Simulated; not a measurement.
# CrC5: a trial structure relaxed, part 2 of 2

The task: take a trial cell of CrC5 to zero force and stress.

DFT PBE, scalar-relativistic, plane waves, PAW. The steps go on from the part before.

### Step 4. Coarse relaxation, continued

The end of the coarse run is made exact in the group found at a tolerance of 0.06 Å and reduced to its primitive cell.

Contents of input.yaml:

```yaml
crystal:
  lattice:
    - [0.0, 2.8637296577, 2.8637296577]
    - [2.8637296577, 0.0, 2.8637296577]
    - [2.8637296577, 2.8637296577, 0.0]
  atoms:
    - { symbol: Cr, position: [0.0, 0.0, 0.0], spin: 1.81 }
    - { symbol: C, position: [0.2119102165, 0.5960299278, 0.5960299278] }
    - { symbol: C, position: [0.5960299278, 0.2119102165, 0.5960299278] }
    - { symbol: C, position: [0.5960299278, 0.5960299278, 0.2119102165] }
    - { symbol: C, position: [0.5960299278, 0.5960299278, 0.5960299278] }
    - { symbol: C, position: [0.25, 0.25, 0.25], spin: -0.15 }
basis:
  ecutwfc: 420
kpoints:
  mp_grid: { grid: [6, 6, 6] }
hamiltonian:
  xc: pbe
scf:
  occupations: { method: gaussian, width: 0.1 }
  lower_state_search: "off"
output:
  forces: true
  stress: true
  eigenvalues: true
  populations: true
magnetization:
  spin_polarized: true
relax:
  adjacent_minimum: "off"
  f_tol: 0.04
  max_steps: 70
  cell: { stress_tol: 0.4 }
```

Command:

```sh
> dft run input.yaml --threads 1 --pin off --max-ram 2560MiB --backend cpu --events-out ev --progress --plain --runs-dir out
```

The log of the run, shortened:

```text
[...]
relax step   4: F+E_penalty+E_count = -4615.09908868 eV  Δ(F+E_penalty+E_count) = +5.444e-4 eV  max|allowed force component| = 1.793e-5 eV/Å  Δτ_max = 0.0000 Å  P = -0.059 GPa  Ω = 46.756 Å³  stress off target by 5.91e-2 GPa  SCF on the basis re-selected at this cell (its energy is not [...]
SCF converged after 4 iterations
Magnetization: 1.1724 μB (17.5862 up, 16.4138 down)
[...]
    - { symbol: C, position: [0.596430889956276, 0.596430889956276, 0.596430889956276] }
    - { symbol: C, position: [0.25, 0.25, 0.25] }
--- Löwdin populations: 6 sites ---
  site symbol       q [e]    m [muB]
     0     Cr     13.1879     1.6082
     1      C      4.1041    -0.0724
     2      C      4.1041    -0.0724
     3      C      4.1041    -0.0724
     4      C      4.1041    -0.0724
     5      C      4.1810    -0.1564
  spilling = 0.006318 (of n_electrons = 34.000000)
```

Run time: 22 s. Hardware: 1 thread of Arm Neoverse V1, shared host; peak memory 0.33 GiB.

Per atom:

| atom | moment in the atom's sphere (μB) | Löwdin electrons |
| --- | --- | --- |
| Cr1 | 1.49 | 13.19 |
| C2 | -0.04 | 4.10 |
| C3 | -0.04 | 4.10 |
| C4 | -0.04 | 4.10 |
| C5 | -0.04 | 4.10 |
| C6 | -0.14 | 4.18 |

The Löwdin counts miss 0.22 of the 34 electrons, which the atomic orbitals do not span, so they are no charges.

### Step 5. Full relaxation

The end of the coarse run is made exact in the group found at a tolerance of 0.06 Å and reduced to its primitive cell.

Contents of input.yaml:

```yaml
crystal:
  lattice:
    - [0.0, 2.8593664661, 2.8593664661]
    - [2.8593664661, 0.0, 2.8593664661]
    - [2.8593664661, 2.8593664661, 0.0]
  atoms:
    - { symbol: Cr, position: [0.0, 0.0, 0.0], spin: 1.64 }
    - { symbol: C, position: [0.40356911, 0.40356911, 0.7892926699] }
    - { symbol: C, position: [0.7892926699, 0.40356911, 0.40356911] }
    - { symbol: C, position: [0.40356911, 0.40356911, 0.40356911] }
    - { symbol: C, position: [0.40356911, 0.7892926699, 0.40356911] }
    - { symbol: C, position: [0.75, 0.75, 0.75], spin: -0.15 }
basis:
  ecutwfc: 420
kpoints:
  mp_grid: { grid: [12, 12, 12] }
hamiltonian:
  xc: pbe
scf:
  occupations: { method: gaussian, width: 0.1 }
output:
  forces: true
  stress: true
  eigenvalues: true
  populations: true
  write_density: true
  write_potential: true
  elf: true
  volumetric_format: npy
magnetization:
  spin_polarized: true
relax:
  adjacent_minimum: "off"
  f_tol: 0.01
  max_steps: 80
  cell: { stress_tol: 0.05 }
```

Command:

```sh
> dft run input.yaml --threads 1 --pin off --max-ram 2560MiB --backend cpu --events-out ev --progress --plain --runs-dir out
```

The log of the run:

```text
Warning: RAYON_NUM_THREADS=1 ignored (pool sized by the plan → 1); use --threads N
[... 9 set-up lines as earlier in the session ...]
Crystal: 6 atoms, lattice volume = 46.756 Å³
Basis set: ecut = 420 eV, 941 PW (Γ), exchange–correlation on 60×60×60 points (8 copies of the dense FFT grid, shifted against one another)
Bands: 24, of which v1, the nominal top of the filled ones, is band 17 counted from 1 (16 counted from 0)
[... 1 set-up line as earlier in the session ...]
Space group: F-43m (ITA 216), of the structure as read, at distance tolerance 3.6e-5 Å
Magnetic group: BNS 216.74 (UNI 1576), of the structure as read, at distance tolerance 3.6e-5 Å
k-points: 72 of 1728 (time reversal used)
[... 5 set-up lines as earlier in the session ...]
Initial density: superposition of atomic densities (chi_scale 0.1, normalization cell, long waves kept (reshape's long-wave potential 0.00 eV rms))
Starting moments: Σ|m| = 1.79 μB on 2 of 6 sites
[... 2 set-up lines as earlier in the session ...]
SCF iter   1: F=—  HF=-4616.008580 eV  |F-HF|=—  |Δ(HF+E_count)|=         —  Δρ=7.09e-2 (↑7.09e-2 ↓6.36e-2)  dr2=1.13e1  dr2_m=1.78e-2  M=1.210 μB ∫|m|=1.503 μB  β_m=0.30  ethr=3.10e-3  ⟨swp⟩=5.4  Hψ=13509  notcnv=0
Mixer restart at iter 1: flushing history
preconditioner: auto → Kerker (q_TF=auto, 2.587 Å⁻¹)  [metal: Δε(μ)=0.019 eV  Ē_g=9.394 eV  σ=0.100 eV  W_gap=0.11  n_scr=14 (ndim 8)  ℏωp=27.7 eV  f_vac=0.000  D(μ)=4.06/eV (n_scr^D=58)]
spin=Collinear: Kerker preconditioning applied to the charge; magnetization (m = ρ↑ − ρ↓) channel mixes plain (no charge-response kernel on spin).
SCF iter   2: F=—  HF=-4615.386265 eV  |F-HF|=—  |Δ(HF+E_count)|=   6.22e-1  Δρ=3.29e-2 (↑2.87e-2 ↓3.29e-2)  dr2=2.77e0  dr2_m=7.20e-3  M=1.245 μB ∫|m|=1.581 μB  β_m=0.41  ethr=3.10e-3  ⟨swp⟩=2.0  Hψ=7784  notcnv=0  defer=138
SCF iter   3: F=—  HF=-4614.956255 eV  |F-HF|=—  |Δ(HF+E_count)|=   4.30e-1  Δρ=1.16e-2 (↑1.16e-2 ↓1.01e-2)  dr2=1.11e-1  dr2_m=1.05e-2  M=1.130 μB ∫|m|=1.701 μB  β_m=0.57  ethr=3.10e-3  ⟨swp⟩=2.2  Hψ=5744  notcnv=0  defer=138
SCF iter   4: F=—  HF=-4615.045232 eV  |F-HF|=—  |Δ(HF+E_count)|=         —  Δρ=6.82e-3 (↑5.89e-3 ↓6.82e-3)  dr2=2.90e-2  dr2_m=9.29e-3  M=0.916 μB ∫|m|=1.701 μB  β_m=0.57  ethr=3.26e-4  ⟨swp⟩=2.0  Hψ=7447  notcnv=0  defer=138
Mixer restart at iter 4: flushing history
SCF iter   5: F=—  HF=-4615.072004 eV  |F-HF|=—  |Δ(HF+E_count)|=   2.68e-2  Δρ=3.63e-3 (↑3.59e-3 ↓3.63e-3)  dr2=1.46e-2  dr2_m=2.40e-3  M=0.894 μB ∫|m|=1.734 μB  β_m=0.79  ethr=8.52e-5  ⟨swp⟩=2.5  Hψ=5172  notcnv=0  defer=138
SCF iter   6: F=—  HF=-4615.078984 eV  |F-HF|=—  |Δ(HF+E_count)|=   6.98e-3  Δρ=1.72e-3 (↑1.72e-3 ↓1.39e-3)  dr2=1.91e-3  dr2_m=3.37e-4  M=0.855 μB ∫|m|=1.758 μB  β_m=0.71  ethr=4.29e-5  ⟨swp⟩=2.0  Hψ=6628  notcnv=0  defer=138
SCF iter   7: F=—  HF=-4615.080030 eV  |F-HF|=—  |Δ(HF+E_count)|=   1.05e-3  Δρ=1.03e-3 (↑1.03e-3 ↓7.21e-4)  dr2=6.78e-4  dr2_m=2.17e-4  M=0.865 μB ∫|m|=1.777 μB  β_m=0.74  ethr=5.62e-6  ⟨swp⟩=2.0  Hψ=6504  notcnv=0  defer=138
SCF iter   8: F=—  HF=-4615.080213 eV  |F-HF|=—  |Δ(HF+E_count)|=   1.83e-4  Δρ=3.70e-4 (↑3.70e-4 ↓3.32e-4)  dr2=1.28e-5  dr2_m=4.78e-5  M=0.857 μB ∫|m|=1.777 μB  β_m=0.87  ethr=1.99e-6  ⟨swp⟩=2.3  Hψ=4833  notcnv=0  defer=138
SCF iter   9: F=—  HF=-4615.080276 eV  |F-HF|=—  |Δ(HF+E_count)|=   6.29e-5  Δρ=1.63e-4 (↑1.63e-4 ↓1.47e-4)  dr2=1.71e-5  dr2_m=7.20e-6  M=0.852 μB ∫|m|=1.786 μB  β_m=0.93  ethr=3.77e-8  ⟨swp⟩=2.0  Hψ=5934  notcnv=0  defer=138
SCF iter  10: F=—  HF=-4615.080287 eV  |F-HF|=—  |Δ(HF+E_count)|=   1.11e-5  Δρ=1.92e-4 (↑1.92e-4 ↓1.22e-4)  dr2=3.85e-6  dr2_m=1.00e-5  M=0.853 μB ∫|m|=1.793 μB  β_m=0.97  ethr=3.77e-8  ⟨swp⟩=2.0  Hψ=5774  notcnv=0  defer=138
SCF iter  11: F=—  HF=-4615.080300 eV  |F-HF|=—  |Δ(HF+E_count)|=   1.30e-5  Δρ=4.12e-4 (↑4.12e-4 ↓7.69e-5)  dr2=6.70e-5  dr2_m=2.45e-5  M=0.856 μB ∫|m|=1.800 μB  β_m=0.98  ethr=1.13e-8  ⟨swp⟩=2.0  Hψ=5959  notcnv=0  defer=138  recentre
SCF iter  12: F=-4615.080228 eV  HF=-4615.080294 eV  |F-HF|=6.67e-5  |Δ(HF+E_count)|=   5.47e-6  Δρ=3.99e-4 (↑3.99e-4 ↓9.08e-5)  dr2=8.26e-5  dr2_m=1.43e-5  M=0.851 μB ∫|m|=1.795 μB  β_m=0.98  ethr=1.13e-8  ⟨swp⟩=2.5  Hψ=6084  notcnv=0  defer=138
SCF iter  13: F=-4615.080284 eV  HF=-4615.080290 eV  |F-HF|=5.15e-6  |Δ(HF+E_count)|=   4.78e-6  Δρ=8.76e-5 (↑8.76e-5 ↓4.62e-5)  dr2=9.38e-6  dr2_m=2.52e-7  M=0.854 μB ∫|m|=1.800 μB  β_m=0.99  ethr=1.13e-8  ⟨swp⟩=2.0  Hψ=6038  notcnv=0  defer=138
SCF iter  14: F=-4615.080286 eV  HF=-4615.080291 eV  |F-HF|=4.88e-6  |Δ(HF+E_count)|=   1.16e-6  Δρ=1.18e-4 (↑1.18e-4 ↓1.81e-5)  dr2=6.32e-6  dr2_m=1.85e-6  M=0.855 μB ∫|m|=1.801 μB  β_m=1.00  ethr=1.13e-8  ⟨swp⟩=1.7  Hψ=4147  notcnv=0  defer=138
SCF iter  15: F=-4615.080290 eV  HF=-4615.080290 eV  |F-HF|=6.98e-9  |Δ(HF+E_count)|=   4.61e-7  Δρ=3.05e-6 (↑2.95e-6 ↓3.05e-6)  dr2=1.70e-8  dr2_m=1.31e-9  M=0.855 μB ∫|m|=1.801 μB  β_m=1.00  ethr=1.13e-8  ⟨swp⟩=2.2  Hψ=4665  notcnv=0  defer=138
SCF iter  16: F=-4615.080290 eV  HF=-4615.080290 eV  |F-HF|=5.66e-10  |Δ(HF+E_count)|=   2.30e-9  Δρ=7.93e-7 (↑4.30e-7 ↓7.93e-7)  dr2=6.72e-10  dr2_m=8.24e-11  M=0.855 μB ∫|m|=1.801 μB  ethr=5.01e-11  ⟨swp⟩=9.8  Hψ=19549  notcnv=0
at 1 of the mixer's solves, the last at iteration 11, it left a direction of its history that read negative out of its fit and stepped the other way along it
SCF 1 converged in 16 iterations: F = -4615.080290 eV  dr2 = 6.72e-10
relax step   1: F+E_penalty+E_count = -4615.08029029 eV  Δ(F+E_penalty+E_count) = +0.000e0 eV  max|allowed force component| = 2.454e-2 eV/Å  Δτ_max = 0.0000 Å  P = -1.098 GPa  Ω = 46.756 Å³  (16 SCF iters, dr2 threshold 1.00e-7 eV, accepted)
[... 18 lines left out ...]
relax step   2: F+E_penalty+E_count = -4615.08194583 eV  Δ(F+E_penalty+E_count) = -1.656e-3 eV  max|allowed force component| = 1.203e-2 eV/Å  Δτ_max = 0.0010 Å  P = -0.606 GPa  Ω = 46.553 Å³  energy of the carried Pulay correction = +6.940e-4 eV  (10 SCF iters, dr2 threshold 6.00e-7 eV, accepted)
[... 21 lines left out ...]
relax step   3: F+E_penalty+E_count = -4615.08326374 eV  Δ(F+E_penalty+E_count) = -1.318e-3 eV  max|allowed force component| = 8.284e-4 eV/Å  Δτ_max = 0.0013 Å  P = +0.017 GPa  Ω = 46.293 Å³  energy of the carried Pulay correction = +1.582e-3 eV  (13 SCF iters, dr2 threshold 6.00e-7 eV, accepted)
[... 16 lines left out ...]
relax step   4: F+E_penalty+E_count = -4615.08168732 eV  Δ(F+E_penalty+E_count) = +1.576e-3 eV  max|allowed force component| = 6.817e-4 eV/Å  Δτ_max = 0.0000 Å  P = -0.033 GPa  Ω = 46.293 Å³  stress off target by 3.30e-2 GPa  SCF on the basis re-selected at this cell (its energy is not comparable with the rows above)  (10 SCF iters)
basis re-selected at this cell: Δ(F+E_penalty+E_count) = +1.576e-3 eV, ΔP = -0.050 GPa vs the last step (what re-selecting the basis moved, of the pressure what is left beyond the Pulay correction that the steps carried, after the strain that the cell walked since its last selection, with what the two solves' SCF thresholds leave and, on support functions, any second-order correction that the steps lacked; it is no measure of the basis error at this ecutwfc). The dense FFT grid was sized anew with the basis: this SCF ran on 27×27×27 points, the steps before it on 30×30×30, so part of this shift can come from that change (see relax.cell in the input reference). This SCF's stress stands 3.30e-2 GPa from its target on what of the cell is left free (relax.cell.stress_tol is 5.00e-2 GPa) and its largest allowed force component is 6.82e-4 eV/Å (relax.f_tol is 1.00e-2 eV/Å): within both
SCF converged after 10 iterations
Magnetization: 0.7250 μB (17.3625 up, 16.6375 down)
Absolute magnetization: 1.5776 μB (∫|ρ↑−ρ↓|, with the PAW one-centre terms)
Spin contamination: 0.1700 ħ² per cell (⟨S²⟩ above its minimum at these occupations)
Per-site moments (μB) at R_I (Å): [(1.0700265710308725, 1.001297686499103), (-0.04418102862439467, 0.6428180271705195), (-0.044181028624394665, 0.6428180271705195), (-0.04418102862439468, 0.6428180271705195), (-0.04418102862439466, 0.6428180271705195), (-0.10892255596695512, 0.9613917860667228)]
Free energy (F): -4615.081687 eV
Harris-Foulkes:  -4615.081687 eV  (|F-HF|=3.00e-11)
Internal energy: -4615.064822 eV  (E = F + TS)
E sigma→0 (E₀):  -4615.073255 eV
Entropy (-TS):   -0.016865 eV (-2.811 meV/atom)
Fermi energy:    12.774741 eV
--- Per-component energies (eV) ---
  E_band       = -145.393302
  E_kinetic    = 767.665346
  E_local      = -1847.741468  (includes V_loc(G=0)·N_el)
  E_nonlocal   = 217.392126
  E_hartree    = 725.957930
  E_xc         = -375.450384
  E_vxc        = -470.050172  (∫ρ·V_xc dr)
  E_paw        = -1685.216419  (= ΣΔE_a)
  E_vpaw       = -264.575691  (= ΣTr[D̂ρ^β])
  E_aug_tail   = 0.000443  (compensation charges beyond the density's cutoff)
  E_ewald      = -2417.672395
  E_smearing   = -0.016865  (= −TS)
  E_closure    = -0.000000  (closes the sum)
  Σ components = -4615.081687   (vs F -4615.081687, Δ=0.00e0)
--- Forces (eV/Å), atoms counted from 1 ---
  atom   1  Cr     0.00000000    -0.00000000    -0.00000000
  atom   2  C      0.00068172     0.00068172    -0.00068172
  atom   3  C     -0.00068172     0.00068172     0.00068172
  atom   4  C     -0.00068172    -0.00068172    -0.00068172
  atom   5  C      0.00068172    -0.00068172     0.00068172
  atom   6  C     -0.00000000     0.00000000     0.00000000
  max |Σ_I F_I| component: 4.44e-16 eV/Å
--- Stress (GPa, compression-positive) ---
       -0.032992       0.000000       0.000000
        0.000000      -0.032992       0.000000
        0.000000       0.000000      -0.032992
  P = ⅓ Tr σ = -0.0330 GPa (-0.330 kbar)
--- Band table (eV; the first three rows and the last of 144) ---
  k-point 0 ↑: bands = ["-60.0015", "-31.3297", "-31.3297", "-31.3297", "-8.6673", "1.5195", "3.5274", "3.5274", "3.5274", "7.1170", "7.2347", "7.2347", "7.2347", "8.0818", "8.0818", "13.6286", "13.6286", "13.6286", "14.0868", "14.0868", "14.0868", "14.4404", "14.4404", "21.3092"]
  k-point 1 ↑: bands = ["-60.0015", "-31.3302", "-31.3298", "-31.3298", "-8.6387", "1.2777", "3.4539", "3.4539", "3.6683", "6.4479", "7.3412", "7.3412", "8.1613", "8.1613", "8.2161", "13.1251", "13.3943", "13.3943", "14.0120", "14.0120", "14.4350", "14.6831", "14.6831", "21.0616"]
  k-point 2 ↑: bands = ["-60.0014", "-31.3316", "-31.3300", "-31.3300", "-8.5586", "0.7561", "3.2735", "3.2735", "3.7946", "6.2570", "7.5734", "7.5734", "8.4406", "8.4406", "9.4012", "12.4338", "12.9423", "12.9423", "13.9144", "13.9144", "14.6989", "15.0227", "15.0227", "20.5028"]
  k-point 71 ↓: bands = ["-58.7904", "-30.1484", "-30.1481", "-30.1460", "-8.1176", "-0.3677", "0.9348", "1.6344", "6.3596", "6.9189", "7.0372", "7.9631", "9.8766", "11.7660", "12.0753", "12.1978", "12.4361", "13.4971", "13.8074", "14.7173", "15.0219", "15.1969", "15.1984", "18.4188"]
--- Relaxed structure (3 steps of the walk, 3 accepted, 1 SCFs on fresh bases) ---
  F+E_penalty+E_count = -4615.08168732 eV   max|allowed force component| = 6.817e-4 eV/Å   (the final SCF, on the basis selected at the relaxed cell)
  cell:  # Å, volume = 46.2931 Å³
    - [1.433073384251885e-33, 2.849893953722099, 2.849893953722099]
    - [2.849893953722099, 9.272780947989834e-33, 2.849893953722099]
    - [2.849893953722099, 2.849893953722099, -1.4338695361320245e-33]
  atoms:
    - { symbol: Cr, position: [2.080088272580791e-17, 2.0826161103269954e-17, 2.0807202320173426e-17] }
    - { symbol: C, position: [0.4033369697339131, 0.4033369697339131, 0.7899890907982607] }
    - { symbol: C, position: [0.7899890907982607, 0.4033369697339131, 0.4033369697339131] }
    - { symbol: C, position: [0.4033369697339131, 0.4033369697339131, 0.4033369697339131] }
    - { symbol: C, position: [0.4033369697339131, 0.7899890907982607, 0.4033369697339131] }
    - { symbol: C, position: [0.7500000000000001, 0.7500000000000001, 0.7500000000000001] }
--- Löwdin populations: 6 sites ---
  site symbol       q [e]    m [muB]
     0     Cr     13.2096     1.1575
     1      C      4.0990    -0.0798
     2      C      4.0990    -0.0798
     3      C      4.0990    -0.0798
     4      C      4.0990    -0.0798
     5      C      4.1800    -0.1192
  spilling = 0.006310 (of n_electrons = 34.000000)
```

Run time: 2 min. Hardware: 1 thread of Arm Neoverse V1, shared host; peak memory 0.46 GiB.

Step by step:

| step | energy from step 1 (eV/cell) | largest force component (eV/Å) | pressure (GPa) | volume (Å³) |
| --- | --- | --- | --- | --- |
| 1 | 0.0000 | 0.0245 | -1.10 | 46.76 |
| 2 | -0.0017 | 0.0120 | -0.61 | 46.55 |
| 3 | -0.0030 | 0.0008 | 0.02 | 46.29 |
| 4 | -0.0014 | 0.0007 | -0.03 | 46.29 |

Step 1 is the start. Step 4 repeats the geometry before it on a plane-wave basis chosen anew for that cell, so its energy need not be comparable with the rows above.

Lengths and angles in the start's conventional setting:

|  | before | after | change |
| --- | --- | --- | --- |
| a (Å) | 5.719 | 5.700 | -0.3 % |
| b (Å) | 5.719 | 5.700 | -0.3 % |
| c (Å) | 5.719 | 5.700 | -0.3 % |
| volume (Å³/atom) | 7.79 | 7.72 | -1.0 % |
| shortest distance (Å) | 1.560 | 1.558 | -0.1 % |
| space group (0.01 Å) | F-43m | F-43m | same |

Forces and stress were held to the start's 24 operations: a distortion of lower symmetry was not tested.

By site:

| atom | moment in the atom's sphere (μB) | Löwdin electrons |
| --- | --- | --- |
| Cr1 | 1.07 | 13.21 |
| C2 | -0.04 | 4.10 |
| C3 | -0.04 | 4.10 |
| C4 | -0.04 | 4.10 |
| C5 | -0.04 | 4.10 |
| C6 | -0.11 | 4.18 |

The Löwdin counts miss 0.21 of the 34 electrons, which the atomic orbitals do not span, so they are no charges.

The maps below are laid out on this run's own conventional cell (a, b, c = 5.700, 5.700, 5.700 Å).

Density in a lattice plane of the grid's cell (edges 5.70 and 5.70 Å, at 0.097 of the third edge), which holds C.

Values in e/Å³, 12 rows by 12 columns:
```
1.81 0.75 0.24 0.52 1.55 1.65 1.32 0.64 0.38 0.26 0.27 0.79
0.28 0.24 0.19 0.38 1.19 1.55 0.89 0.38 0.30 0.35 0.31 0.27
0.36 0.52 0.38 0.25 0.38 0.52 0.36 0.26 0.35 0.46 0.35 0.26
0.89 1.55 1.19 0.38 0.19 0.24 0.28 0.27 0.31 0.35 0.30 0.38
1.32 1.65 1.55 0.52 0.24 0.75 1.80 0.79 0.27 0.26 0.38 0.64
1.38 1.32 0.89 0.36 0.28 1.81 4.89 1.80 0.28 0.36 0.89 1.32
1.32 0.64 0.38 0.26 0.27 0.79 1.81 0.75 0.24 0.52 1.55 1.65
0.89 0.38 0.30 0.35 0.31 0.27 0.28 0.24 0.19 0.38 1.19 1.55
0.36 0.26 0.35 0.46 0.35 0.26 0.36 0.52 0.38 0.25 0.38 0.52
0.28 0.27 0.31 0.35 0.30 0.38 0.89 1.55 1.19 0.38 0.19 0.24
1.80 0.79 0.27 0.26 0.38 0.64 1.32 1.65 1.55 0.52 0.24 0.75
4.89 1.80 0.28 0.36 0.89 1.32 1.38 1.32 0.89 0.36 0.28 1.81
```
Columns run along the first of these edges and rows up along the second, over one cell in 12 and 12 even steps from the bottom left corner. Atoms in the plane (fractional): C at (0.10, 0.60), C at (0.60, 0.10), C at (0.40, 0.90), C at (0.90, 0.40).

ELF in the same plane.

Ten even steps from '0' (0.06) to '9' (0.84):
```
653103797325776543210135
321014897102664211122122
000013799656752112344210
123321479999741124565311
478863236887421246664212
799998411332111356542114
765699731000001244321125
620179841012321122111246
752379730135653101234567
877777410146764101477777
776543210135653103797325
664211122122321014897102
752112344210000013799656
741124565311123321479999
421246664212478863236887
111356542114799998411332
001244321125765699731000
321122111246620179841012
653101234567752379730135
764101477777877777410146
```
Columns run along the first of these edges and rows up along the second, over one cell in 24 and 20 even steps from the bottom left corner. Atoms in the plane (fractional): C at (0.10, 0.60), C at (0.60, 0.10), C at (0.40, 0.90), C at (0.90, 0.40).

Both are smooth fields of the valence electrons: close to the nuclei they are not physical.

Spin density (up less down) in a lattice plane of the grid's cell (edges 5.70 and 5.70 Å, at 0.097 of the third edge), which holds C.

Ten even steps from ' ' (-0.07 e/Å³) to '@' (0.49 e/Å³):
```
**++--::......        ....................::--++
--::::........          ....................::::
::............          ........................
................        ........................
................................................
..        ......................................
..          ............::......................
..          ........::::--::::..................
....        ......::--++**++--::................
..................::==##@@##==::................
..................::--++**++--::......        ..
....................::::--::::........          
........................::............          
........................................        
................................................
..........................        ..............
::........................          ............
--::::....................          ........::::
**++--::....................        ......::--++
@@##==::..................................::==##
```
Columns run along the first of these edges and rows up along the second, over one cell in 24 and 20 even steps from the bottom left corner. Atoms in the plane (fractional): C at (0.10, 0.60), C at (0.60, 0.10), C at (0.40, 0.90), C at (0.90, 0.40).

The highest ELF values outside the cores: 0.87 in the shell around C, 0.6 Å from C; 0.81 on the C–C line, 0.8 Å from C.

### Step 6. What came out

The summary covers parts 1 to 2. Changes of volume or cell count from the first structure of part 1.

```
                              quantity                                                                      value
symmetry at the end (tolerance 0.05 Å)                                                space group F-43m (No. 216)
                     conventional cell  a = 5.700 Å, b = 5.700 Å, c = 5.700 Å, α = 90.00°, β = 90.00°, γ = 90.00°
                                volume                                                               7.72 Å³/atom
              energy over the elements                                                              +2.90 eV/atom
                       gap on the mesh                                                               none (metal)
                          total moment                                                               0.73 μB/cell
```

**Reading.** The space group F-43m (No. 216) is kept, and the volume per atom shrinks by 34.7 % from the first guess. With a positive formation energy it can't be a ground state. No finished test with a distortion of lower symmetry is shown, so the end may be a saddle point. Other magnetic orders were not searched.
